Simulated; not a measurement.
# GaAsH (quartet): PBE, r2SCAN, PBE0, B3LYP, wB97M-V, B2PLYP over vertical spin and charge gaps, cc-pVTZ, part 2 of 3

Gaussian basis; cc-pVTZ, all electrons in the functionals, frozen cores in the correlation of double hybrids and RPA. The steps go on from the part before.

## (16) PBE0, charge 1, quintet

in.yaml

```yaml
crystal:
  periodic: [false, false, false]
  atoms:
    - {symbol: Ga, position_ang: [0.000000, -0.505457, 0.594301]}
    - {symbol: As, position_ang: [0.000000, -0.435519, -1.914688]}
    - {symbol: H, position_ang: [0.000000, 0.940976, 1.320387]}
basis:
  gaussian: {orbitals: cc-pVTZ}
total_charge: 1
magnetization: {spin_polarized: true, initial_magnetization: 4}
hamiltonian: {xc: {name: PBE0}}
output: {orbitals: {seedname: orbitals}}
```

The run is started by

```bash
$ dft run in.yaml --threads 1 --pin off --events-out ev --progress --plain --max-ram 2560MiB --backend cpu
```

The log of the run, shortened:

```text
Functional definition: PBE0
  name "PBE0"
  cite "Adamo & Barone, J. Chem. Phys. 110, 6158 (1999) doi:10.1063/1.478522"
  cite "Perdew, Burke & Ernzerhof, Phys. Rev. Lett. 77, 3865 (1996) doi:10.1103/PhysRevLett.77.3865"
  parent pbe
[...]
652 factors; integrals over basis functions are off by at most 7.0e-4 eV
[...]
mean field -113212.40552762 eV, -4160.4791650153 hartree, gradient 6.7e-5 eV, S^2 6.011072; 0 other end points of the search recorded, 0 dependent functions left out
reference -113212.40555796 eV, -4160.4791661303 hartree; 34, 30 occupied and 66, 70 virtual orbitals, 652 factors
Total energy: -113212.40555796 eV, -4160.4791661303 hartree
```

Wall time 3.7 s (1 thread of AMD EPYC 7R13, shared host); peak memory 0.26 GiB.

From the report: ⟨S²⟩ of the determinant 6.011 (pure quintet: 6.00).

From charge 0, quartet: +868.9 kJ/mol.

## (17) B3LYP, charge 0, quartet

Edit in.yaml of step 16 so:

```diff
@@ -8,5 +8,3 @@
   gaussian: {orbitals: cc-pVTZ}
-total_charge: 1
-magnetization: {spin_polarized: true, initial_magnetization: 4}
-hamiltonian: {xc: {name: PBE0}}
-output: {orbitals: {seedname: orbitals}}
+magnetization: {spin_polarized: true, initial_magnetization: 3}
+hamiltonian: {xc: {name: B3LYP}}
```

The command is unchanged.

The log of the run, shortened:

```text
Functional definition: B3LYP
  name "B3LYP"
  cite "Stephens, Devlin, Chabalowski & Frisch, J. Phys. Chem. 98, 11623 (1994) doi:10.1021/j100096a001"
  cite "Becke, Phys. Rev. A 38, 3098 (1988) doi:10.1103/PhysRevA.38.3098"
  cite "Lee, Yang & Parr, Phys. Rev. B 37, 785 (1988) doi:10.1103/PhysRevB.37.785"
  cite "Vosko, Wilk & Nusair, Can. J. Phys. 58, 1200 (1980) doi:10.1139/p80-159"
[...]
652 factors; integrals over basis functions are off by at most 7.0e-4 eV
[...]
mean field -113238.22908864 eV, -4161.4281633790 hartree, gradient 6.8e-5 eV, S^2 3.756199; 0 other end points of the search recorded, 0 dependent functions left out
reference -113238.22929836 eV, -4161.4281710863 hartree; 34, 31 occupied and 66, 69 virtual orbitals, 652 factors
Total energy: -113238.22929836 eV, -4161.4281710863 hartree
```

Wall time 4.4 s (1 thread of AMD EPYC 7R13, shared host); peak memory 0.26 GiB.

From the report: ⟨S²⟩ of the determinant 3.756 (pure quartet: 3.75).

## (18) B3LYP, charge 0, doublet

Edit in.yaml of step 17 so:

```diff
@@ -8,3 +8,3 @@
   gaussian: {orbitals: cc-pVTZ}
-magnetization: {spin_polarized: true, initial_magnetization: 3}
+magnetization: {spin_polarized: true, initial_magnetization: 1}
 hamiltonian: {xc: {name: B3LYP}}
```

The command is unchanged.

The log of the run, shortened:

```text
Functional definition: B3LYP
  name "B3LYP"
  cite "Stephens, Devlin, Chabalowski & Frisch, J. Phys. Chem. 98, 11623 (1994) doi:10.1021/j100096a001"
  cite "Becke, Phys. Rev. A 38, 3098 (1988) doi:10.1103/PhysRevA.38.3098"
  cite "Lee, Yang & Parr, Phys. Rev. B 37, 785 (1988) doi:10.1103/PhysRevB.37.785"
  cite "Vosko, Wilk & Nusair, Can. J. Phys. 58, 1200 (1980) doi:10.1139/p80-159"
[...]
652 factors; integrals over basis functions are off by at most 7.0e-4 eV
[...]
mean field -113238.46557133 eV, -4161.4368539575 hartree, gradient 6.7e-6 eV, S^2 1.303749; 13 other end points of the search recorded, 0 dependent functions left out
reference -113238.46577593 eV, -4161.4368614766 hartree; 33, 32 occupied and 67, 68 virtual orbitals, 652 factors
Total energy: -113238.46577593 eV, -4161.4368614766 hartree
```

It took 40 s on 1 thread of AMD EPYC 7R13, shared host; peak memory 0.31 GiB.

From the report: ⟨S²⟩ of the determinant 1.304 (pure doublet: 0.75). The determinant of B3LYP (⟨S²⟩ 1.30) is far from a pure spin state, so its energy mixes those of several spin states; that is harmless only where they are near-degenerate.

From charge 0, quartet: -22.8 kJ/mol.

## (19) B3LYP, charge 0, sextet

Edit in.yaml of step 18 so:

```diff
@@ -8,3 +8,3 @@
   gaussian: {orbitals: cc-pVTZ}
-magnetization: {spin_polarized: true, initial_magnetization: 1}
+magnetization: {spin_polarized: true, initial_magnetization: 5}
 hamiltonian: {xc: {name: B3LYP}}
```

The command is unchanged.

The log of the run, shortened:

```text
Functional definition: B3LYP
  name "B3LYP"
  cite "Stephens, Devlin, Chabalowski & Frisch, J. Phys. Chem. 98, 11623 (1994) doi:10.1021/j100096a001"
  cite "Becke, Phys. Rev. A 38, 3098 (1988) doi:10.1103/PhysRevA.38.3098"
  cite "Lee, Yang & Parr, Phys. Rev. B 37, 785 (1988) doi:10.1103/PhysRevB.37.785"
  cite "Vosko, Wilk & Nusair, Can. J. Phys. 58, 1200 (1980) doi:10.1139/p80-159"
[...]
652 factors; integrals over basis functions are off by at most 7.0e-4 eV
[...]
mean field -113234.66442466 eV, -4161.2971643940 hartree, gradient 2.8e-5 eV, S^2 8.756012; 0 other end points of the search recorded, 0 dependent functions left out
reference -113234.66463334 eV, -4161.2971720628 hartree; 35, 30 occupied and 65, 70 virtual orbitals, 652 factors
Total energy: -113234.66463334 eV, -4161.2971720628 hartree
```

Run time: 4 s. Hardware: 1 thread of AMD EPYC 7R13, shared host; peak memory 0.25 GiB.

From the report: ⟨S²⟩ of the determinant 8.756 (pure sextet: 8.75).

From charge 0, quartet: +343.9 kJ/mol.

## (20) B3LYP, charge 1, triplet

Edit in.yaml of step 19 so:

```diff
@@ -8,3 +8,4 @@
   gaussian: {orbitals: cc-pVTZ}
-magnetization: {spin_polarized: true, initial_magnetization: 5}
+total_charge: 1
+magnetization: {spin_polarized: true, initial_magnetization: 2}
 hamiltonian: {xc: {name: B3LYP}}
```

Same command.

The log of the run, shortened:

```text
Functional definition: B3LYP
  name "B3LYP"
  cite "Stephens, Devlin, Chabalowski & Frisch, J. Phys. Chem. 98, 11623 (1994) doi:10.1021/j100096a001"
  cite "Becke, Phys. Rev. A 38, 3098 (1988) doi:10.1103/PhysRevA.38.3098"
  cite "Lee, Yang & Parr, Phys. Rev. B 37, 785 (1988) doi:10.1103/PhysRevB.37.785"
  cite "Vosko, Wilk & Nusair, Can. J. Phys. 58, 1200 (1980) doi:10.1139/p80-159"
[...]
652 factors; integrals over basis functions are off by at most 7.0e-4 eV
[...]
mean field -113230.80538011 eV, -4161.1553471225 hartree, gradient 4.5e-6 eV, S^2 2.023709; 2 other end points of the search recorded, 0 dependent functions left out
reference -113230.80558847 eV, -4161.1553547796 hartree; 33, 31 occupied and 67, 69 virtual orbitals, 652 factors
Total energy: -113230.80558847 eV, -4161.1553547796 hartree
```

It took 6.5 s on 1 thread of AMD EPYC 7R13, shared host; peak memory 0.26 GiB.

From the report: ⟨S²⟩ of the determinant 2.024 (pure triplet: 2.00).

From charge 0, quartet: +716.3 kJ/mol.

## (21) B3LYP, charge 1, quintet

Edit in.yaml of step 20 so:

```diff
@@ -9,3 +9,3 @@
 total_charge: 1
-magnetization: {spin_polarized: true, initial_magnetization: 2}
+magnetization: {spin_polarized: true, initial_magnetization: 4}
 hamiltonian: {xc: {name: B3LYP}}
```

Launched as before.

The log of the run, shortened:

```text
Functional definition: B3LYP
  name "B3LYP"
  cite "Stephens, Devlin, Chabalowski & Frisch, J. Phys. Chem. 98, 11623 (1994) doi:10.1021/j100096a001"
  cite "Becke, Phys. Rev. A 38, 3098 (1988) doi:10.1103/PhysRevA.38.3098"
  cite "Lee, Yang & Parr, Phys. Rev. B 37, 785 (1988) doi:10.1103/PhysRevB.37.785"
  cite "Vosko, Wilk & Nusair, Can. J. Phys. 58, 1200 (1980) doi:10.1139/p80-159"
[...]
652 factors; integrals over basis functions are off by at most 7.0e-4 eV
[...]
mean field -113229.11028483 eV, -4161.0930535202 hartree, gradient 2.2e-5 eV, S^2 6.008945; 0 other end points of the search recorded, 0 dependent functions left out
reference -113229.11049070 eV, -4161.0930610856 hartree; 34, 30 occupied and 66, 70 virtual orbitals, 652 factors
Total energy: -113229.11049070 eV, -4161.0930610856 hartree
```

It took 4 s on 1 thread of AMD EPYC 7R13, shared host; peak memory 0.25 GiB.

From the report: ⟨S²⟩ of the determinant 6.009 (pure quintet: 6.00).

From charge 0, quartet: +879.8 kJ/mol.

## (22) wB97M-V, charge 0, quartet

Edit in.yaml of step 21 so:

```diff
@@ -8,4 +8,4 @@
   gaussian: {orbitals: cc-pVTZ}
-total_charge: 1
-magnetization: {spin_polarized: true, initial_magnetization: 4}
-hamiltonian: {xc: {name: B3LYP}}
+magnetization: {spin_polarized: true, initial_magnetization: 3}
+hamiltonian: {xc: {name: wB97M-V}}
+output: {orbitals: {seedname: orbitals}}
```

Launched as before.

The log of the run, shortened:

```text
Functional definition: wB97M-V
  name "wB97M-V"
  cite "Mardirossian & Head-Gordon, J. Chem. Phys. 144, 214110 (2016) doi:10.1063/1.4952647"
  cite "Becke, J. Chem. Phys. 107, 8554 (1997) doi:10.1063/1.475007"
  cite "Vydrov & Van Voorhis, J. Chem. Phys. 133, 244103 (2010) doi:10.1063/1.3521275"
  # Of w^i u^j: cxij and so on, Table III.
[...]
  gx(w, u) = 1 - cx + cx01*u + cx10*w
[...]
652 factors; integrals over basis functions are off by at most 7.0e-4 eV
162 factors; integrals over basis functions are off by at most 5.2e-5 eV
[...]
mean field -113229.36836039 eV, -4161.1025376218 hartree, gradient 8.2e-5 eV, S^2 3.760165; 1 other end points of the search recorded, 0 dependent functions left out
reference -113229.36839725 eV, -4161.1025389766 hartree; 34, 31 occupied and 66, 69 virtual orbitals, 652 factors
Total energy: -113229.36839725 eV, -4161.1025389766 hartree
```

It took 16 s on 1 thread of AMD EPYC 7R13, shared host; peak memory 0.39 GiB.

From the report: ⟨S²⟩ of the determinant 3.760 (pure quartet: 3.75).

## (23) wB97M-V, charge 0, doublet

Edit in.yaml of step 22 so:

```diff
@@ -8,4 +8,4 @@
   gaussian: {orbitals: cc-pVTZ}
-magnetization: {spin_polarized: true, initial_magnetization: 3}
+magnetization: {spin_polarized: true, initial_magnetization: 1}
 hamiltonian: {xc: {name: wB97M-V}}
-output: {orbitals: {seedname: orbitals}}
+output: {forces: true, orbitals: {seedname: orbitals}}
```

Same command.

The log of the run:

```text
Functional definition: wB97M-V
  name "wB97M-V"
  cite "Mardirossian & Head-Gordon, J. Chem. Phys. 144, 214110 (2016) doi:10.1063/1.4952647"
  cite "Becke, J. Chem. Phys. 107, 8554 (1997) doi:10.1063/1.475007"
  cite "Vydrov & Van Voorhis, J. Chem. Phys. 133, 244103 (2010) doi:10.1063/1.3521275"
  # Of w^i u^j: cxij and so on, Table III.
  parameter omega = 0.3/bohr
  parameter cx = 0.15
  parameter cx01 = 1.007
  parameter cx10 = 0.259
  parameter css00 = 0.443
  parameter css04 = -1.437
  parameter css10 = -4.535
  parameter css20 = -3.390
  parameter css43 = 4.278
  parameter cos00 = 1.000
  parameter cos10 = 1.358
  parameter cos20 = 2.924
  parameter cos21 = -8.812
  parameter cos60 = -1.390
  parameter cos61 = 9.142
  parameter b = 6.0
  parameter c = 0.01
  gx(w, u) = 1 - cx + cx01*u + cx10*w
  gss(w, u) = css00 + css04*u^4 + css10*w + css20*w^2 + css43*w^4*u^3
  gos(w, u) = cos00 + cos10*w + (cos20 + cos21*u)*w^2 + (cos60 + cos61*u)*w^6
  exchange = spin_sum(e_x_unif_sr(omega)*gx(b97_w, b97_u_x)) + cx*exact_x_sr(omega) + exact_x_lr(omega)
  correlation = spin_sum(e_c_pw_mod_same_spin*gss(b97_w, b97_u_same))
      + integral(e_c_pw_mod_opposite_spin*gos(b97_w_opposite, b97_u_opposite)) + vv10(b, c)
652 factors; integrals over basis functions are off by at most 7.0e-4 eV
162 factors; integrals over basis functions are off by at most 5.2e-5 eV
mean field evaluation 1: about -113227.7422 eV, gradient 1.4e1 eV
mean field evaluation 2: about -113227.7272 eV, gradient 1.6e1 eV
mean field evaluation 4: about -113229.1119 eV, gradient 6.2e-1 eV
mean field evaluation 8: about -113229.1236 eV, gradient 1.2e-1 eV
mean field evaluation 16: about -113229.1252 eV, gradient 2.1e-2 eV
mean field evaluation 32: about -113229.1255 eV, gradient 1.1e-4 eV
mean field evaluation 64: about -113229.2012 eV, gradient 7.6e0 eV
mean field evaluation 96: about -113229.5174 eV, gradient 5.6e-6 eV
mean field evaluation 128: about -113229.1327 eV, gradient 3.4e-1 eV
mean field evaluation 160: about -113228.6927 eV, gradient 4.5e0 eV
mean field -113229.51741621 eV, -4161.1080153221 hartree, gradient 2.6e-6 eV, S^2 1.480148; 12 other end points of the search recorded, 0 dependent functions left out
the calculation of the forces begins
reference -113229.51745327 eV, -4161.1080166842 hartree; 33, 32 occupied and 67, 68 virtual orbitals, 652 factors
Total energy: -113229.51745327 eV, -4161.1080166842 hartree
Atom 0 at     0.000000    -0.505457     0.594301 Å, force     0.000000     0.670956    -1.113008 eV/Å
Atom 1 at     0.000000    -0.435519    -1.914688 Å, force     0.000000    -0.200530     1.052190 eV/Å
Atom 2 at     0.000000     0.940976     1.320387 Å, force    -0.000000    -0.470427     0.060818 eV/Å
Dipole moment:    -0.000000    -0.040532     0.212976 e Å
```

It took 2.2 min on 1 thread of AMD EPYC 7R13, shared host; peak memory 0.43 GiB.

From the report: ⟨S²⟩ of the determinant 1.480 (pure doublet: 0.75). The determinant of wB97M-V (⟨S²⟩ 1.48) is far from a pure spin state, so its energy mixes those of several spin states; that is harmless only where they are near-degenerate.

From charge 0, quartet: -14.4 kJ/mol.

## (24) wB97M-V, charge 0, sextet

Edit in.yaml of step 23 so:

```diff
@@ -8,3 +8,3 @@
   gaussian: {orbitals: cc-pVTZ}
-magnetization: {spin_polarized: true, initial_magnetization: 1}
+magnetization: {spin_polarized: true, initial_magnetization: 5}
 hamiltonian: {xc: {name: wB97M-V}}
```

Launched as before.

The log of the run:

```text
Functional definition: wB97M-V
  name "wB97M-V"
  cite "Mardirossian & Head-Gordon, J. Chem. Phys. 144, 214110 (2016) doi:10.1063/1.4952647"
  cite "Becke, J. Chem. Phys. 107, 8554 (1997) doi:10.1063/1.475007"
  cite "Vydrov & Van Voorhis, J. Chem. Phys. 133, 244103 (2010) doi:10.1063/1.3521275"
  # Of w^i u^j: cxij and so on, Table III.
  parameter omega = 0.3/bohr
  parameter cx = 0.15
  parameter cx01 = 1.007
  parameter cx10 = 0.259
  parameter css00 = 0.443
  parameter css04 = -1.437
  parameter css10 = -4.535
  parameter css20 = -3.390
  parameter css43 = 4.278
  parameter cos00 = 1.000
  parameter cos10 = 1.358
  parameter cos20 = 2.924
  parameter cos21 = -8.812
  parameter cos60 = -1.390
  parameter cos61 = 9.142
  parameter b = 6.0
  parameter c = 0.01
  gx(w, u) = 1 - cx + cx01*u + cx10*w
  gss(w, u) = css00 + css04*u^4 + css10*w + css20*w^2 + css43*w^4*u^3
  gos(w, u) = cos00 + cos10*w + (cos20 + cos21*u)*w^2 + (cos60 + cos61*u)*w^6
  exchange = spin_sum(e_x_unif_sr(omega)*gx(b97_w, b97_u_x)) + cx*exact_x_sr(omega) + exact_x_lr(omega)
  correlation = spin_sum(e_c_pw_mod_same_spin*gss(b97_w, b97_u_same))
      + integral(e_c_pw_mod_opposite_spin*gos(b97_w_opposite, b97_u_opposite)) + vv10(b, c)
652 factors; integrals over basis functions are off by at most 7.0e-4 eV
162 factors; integrals over basis functions are off by at most 5.2e-5 eV
mean field evaluation 1: about -113225.3761 eV, gradient 9.8e0 eV
mean field evaluation 2: about -113225.7405 eV, gradient 6.7e0 eV
mean field evaluation 4: about -113225.8831 eV, gradient 4.6e-1 eV
mean field evaluation 8: about -113225.8970 eV, gradient 5.0e-2 eV
mean field evaluation 16: about -113225.8972 eV, gradient 2.2e-4 eV
mean field -113225.89715871 eV, -4160.9749733132 hartree, gradient 5.4e-5 eV, S^2 8.757322; 0 other end points of the search recorded, 0 dependent functions left out
the calculation of the forces begins
reference -113225.89719341 eV, -4160.9749745883 hartree; 35, 30 occupied and 65, 70 virtual orbitals, 652 factors
Total energy: -113225.89719341 eV, -4160.9749745883 hartree
Atom 0 at     0.000000    -0.505457     0.594301 Å, force     0.000000    -0.551347     2.348528 eV/Å
Atom 1 at     0.000000    -0.435519    -1.914688 Å, force     0.000000     0.364245    -1.902622 eV/Å
Atom 2 at     0.000000     0.940976     1.320387 Å, force    -0.000000     0.187103    -0.445905 eV/Å
Dipole moment:    -0.000000     0.030067    -0.540699 e Å
```

It took 15 s on 1 thread of AMD EPYC 7R13, shared host; peak memory 0.39 GiB.

From the report: ⟨S²⟩ of the determinant 8.757 (pure sextet: 8.75).

From charge 0, quartet: +334.9 kJ/mol.

## (25) wB97M-V, charge 1, triplet

Edit in.yaml of step 24 so:

```diff
@@ -8,4 +8,5 @@
   gaussian: {orbitals: cc-pVTZ}
-magnetization: {spin_polarized: true, initial_magnetization: 5}
+total_charge: 1
+magnetization: {spin_polarized: true, initial_magnetization: 2}
 hamiltonian: {xc: {name: wB97M-V}}
-output: {forces: true, orbitals: {seedname: orbitals}}
+output: {orbitals: {seedname: orbitals}}
```

Launched as before.

The log of the run, shortened:

```text
Functional definition: wB97M-V
  name "wB97M-V"
  cite "Mardirossian & Head-Gordon, J. Chem. Phys. 144, 214110 (2016) doi:10.1063/1.4952647"
  cite "Becke, J. Chem. Phys. 107, 8554 (1997) doi:10.1063/1.475007"
  cite "Vydrov & Van Voorhis, J. Chem. Phys. 133, 244103 (2010) doi:10.1063/1.3521275"
  # Of w^i u^j: cxij and so on, Table III.
[...]
  gx(w, u) = 1 - cx + cx01*u + cx10*w
[...]
652 factors; integrals over basis functions are off by at most 7.0e-4 eV
162 factors; integrals over basis functions are off by at most 5.2e-5 eV
[...]
mean field -113221.94491087 eV, -4160.8297308839 hartree, gradient 3.9e-5 eV, S^2 2.045620; 2 other end points of the search recorded, 0 dependent functions left out
reference -113221.94495333 eV, -4160.8297324443 hartree; 33, 31 occupied and 67, 69 virtual orbitals, 652 factors
Total energy: -113221.94495333 eV, -4160.8297324443 hartree
```

Run time: 23 s. Hardware: 1 thread of AMD EPYC 7R13, shared host; peak memory 0.4 GiB.

From the report: ⟨S²⟩ of the determinant 2.046 (pure triplet: 2.00).

From charge 0, quartet: +716.3 kJ/mol.

## (26) wB97M-V, charge 1, quintet

Edit in.yaml of step 25 so:

```diff
@@ -9,3 +9,3 @@
 total_charge: 1
-magnetization: {spin_polarized: true, initial_magnetization: 2}
+magnetization: {spin_polarized: true, initial_magnetization: 4}
 hamiltonian: {xc: {name: wB97M-V}}
```

Launched as before.

The log of the run, shortened:

```text
Functional definition: wB97M-V
  name "wB97M-V"
  cite "Mardirossian & Head-Gordon, J. Chem. Phys. 144, 214110 (2016) doi:10.1063/1.4952647"
  cite "Becke, J. Chem. Phys. 107, 8554 (1997) doi:10.1063/1.475007"
  cite "Vydrov & Van Voorhis, J. Chem. Phys. 133, 244103 (2010) doi:10.1063/1.3521275"
  # Of w^i u^j: cxij and so on, Table III.
[...]
  gx(w, u) = 1 - cx + cx01*u + cx10*w
[...]
652 factors; integrals over basis functions are off by at most 7.0e-4 eV
162 factors; integrals over basis functions are off by at most 5.2e-5 eV
[...]
mean field -113220.36598580 eV, -4160.7717064577 hartree, gradient 3.0e-5 eV, S^2 6.011209; 0 other end points of the search recorded, 0 dependent functions left out
reference -113220.36602497 eV, -4160.7717078973 hartree; 34, 30 occupied and 66, 70 virtual orbitals, 652 factors
Total energy: -113220.36602497 eV, -4160.7717078973 hartree
```

It took 13 s on 1 thread of AMD EPYC 7R13, shared host; peak memory 0.39 GiB.

From the report: ⟨S²⟩ of the determinant 6.011 (pure quintet: 6.00).

From charge 0, quartet: +868.6 kJ/mol.

## (27) B2PLYP, charge 0, quartet

in.yaml

```yaml
crystal:
  periodic: [false, false, false]
  atoms:
    - {symbol: Ga, position_ang: [0.000000, -0.505457, 0.594301]}
    - {symbol: As, position_ang: [0.000000, -0.435519, -1.914688]}
    - {symbol: H, position_ang: [0.000000, 0.940976, 1.320387]}
basis:
  gaussian: {orbitals: cc-pVTZ}
magnetization: {spin_polarized: true, initial_magnetization: 3}
hamiltonian: {xc: {name: B2PLYP}}
correlation: {electrons: outside_noble_gas}
```

Launched as before.

The log of the run, shortened:

```text
Functional definition: B2PLYP
  name "B2PLYP"
  cite "Grimme, J. Chem. Phys. 124, 034108 (2006) doi:10.1063/1.2148954"
  cite "Becke, Phys. Rev. A 38, 3098 (1988) doi:10.1103/PhysRevA.38.3098"
  cite "Lee, Yang & Parr, Phys. Rev. B 37, 785 (1988) doi:10.1103/PhysRevB.37.785"
[...]
652 factors; integrals over basis functions are off by at most 7.0e-4 eV
[...]
mean field -113211.83686131 eV, -4160.4582669140 hartree, gradient 7.2e-6 eV, S^2 3.763692; 2 other end points of the search recorded, 0 dependent functions left out
28 core orbitals not correlated: weight in the atoms' cores, before any rotation towards them, 0.998 or more for the frozen orbitals, at most 0.002 for the correlated occupied ones
reference -113211.83699395 eV, -4160.4582717884 hartree; 6, 3 occupied and 66, 69 virtual orbitals, 652 factors
second order -4.87889816 eV of doubles, -0.00000000 eV of singles
Total energy: -113213.15429645 eV, -4160.5066817624 hartree
```

Run time: 6.5 s. Hardware: 1 thread of AMD EPYC 7R13, shared host; peak memory 0.25 GiB.

From the report: ⟨S²⟩ of the determinant 3.764 (pure quartet: 3.75).

## (28) B2PLYP, charge 0, doublet

Edit in.yaml of step 27 so:

```diff
@@ -8,3 +8,3 @@
   gaussian: {orbitals: cc-pVTZ}
-magnetization: {spin_polarized: true, initial_magnetization: 3}
+magnetization: {spin_polarized: true, initial_magnetization: 1}
 hamiltonian: {xc: {name: B2PLYP}}
```

The command is unchanged.

The log of the run, shortened:

```text
Functional definition: B2PLYP
  name "B2PLYP"
  cite "Grimme, J. Chem. Phys. 124, 034108 (2006) doi:10.1063/1.2148954"
  cite "Becke, Phys. Rev. A 38, 3098 (1988) doi:10.1103/PhysRevA.38.3098"
  cite "Lee, Yang & Parr, Phys. Rev. B 37, 785 (1988) doi:10.1103/PhysRevB.37.785"
[...]
652 factors; integrals over basis functions are off by at most 7.0e-4 eV
[...]
mean field -113211.94637169 eV, -4160.4622913462 hartree, gradient 2.9e-6 eV, S^2 1.551751; 13 other end points of the search recorded, 0 dependent functions left out
28 core orbitals not correlated: weight in the atoms' cores, before any rotation towards them, 0.998 or more for the frozen orbitals, at most 0.001 for the correlated occupied ones
reference -113211.94650245 eV, -4160.4622961515 hartree; 5, 4 occupied and 67, 68 virtual orbitals, 652 factors
second order -5.06568225 eV of doubles, -0.00000000 eV of singles
Total energy: -113213.31423666 eV, -4160.5125594565 hartree
```

Wall time 63 s (1 thread of AMD EPYC 7R13, shared host); peak memory 0.29 GiB.

From the report: ⟨S²⟩ of the determinant 1.552 (pure doublet: 0.75). The determinant of B2PLYP (⟨S²⟩ 1.55) is far from a pure spin state, so its energy mixes those of several spin states; that is harmless only where they are near-degenerate.

From charge 0, quartet: -15.4 kJ/mol.

(Part 2 of 3 ends here.)
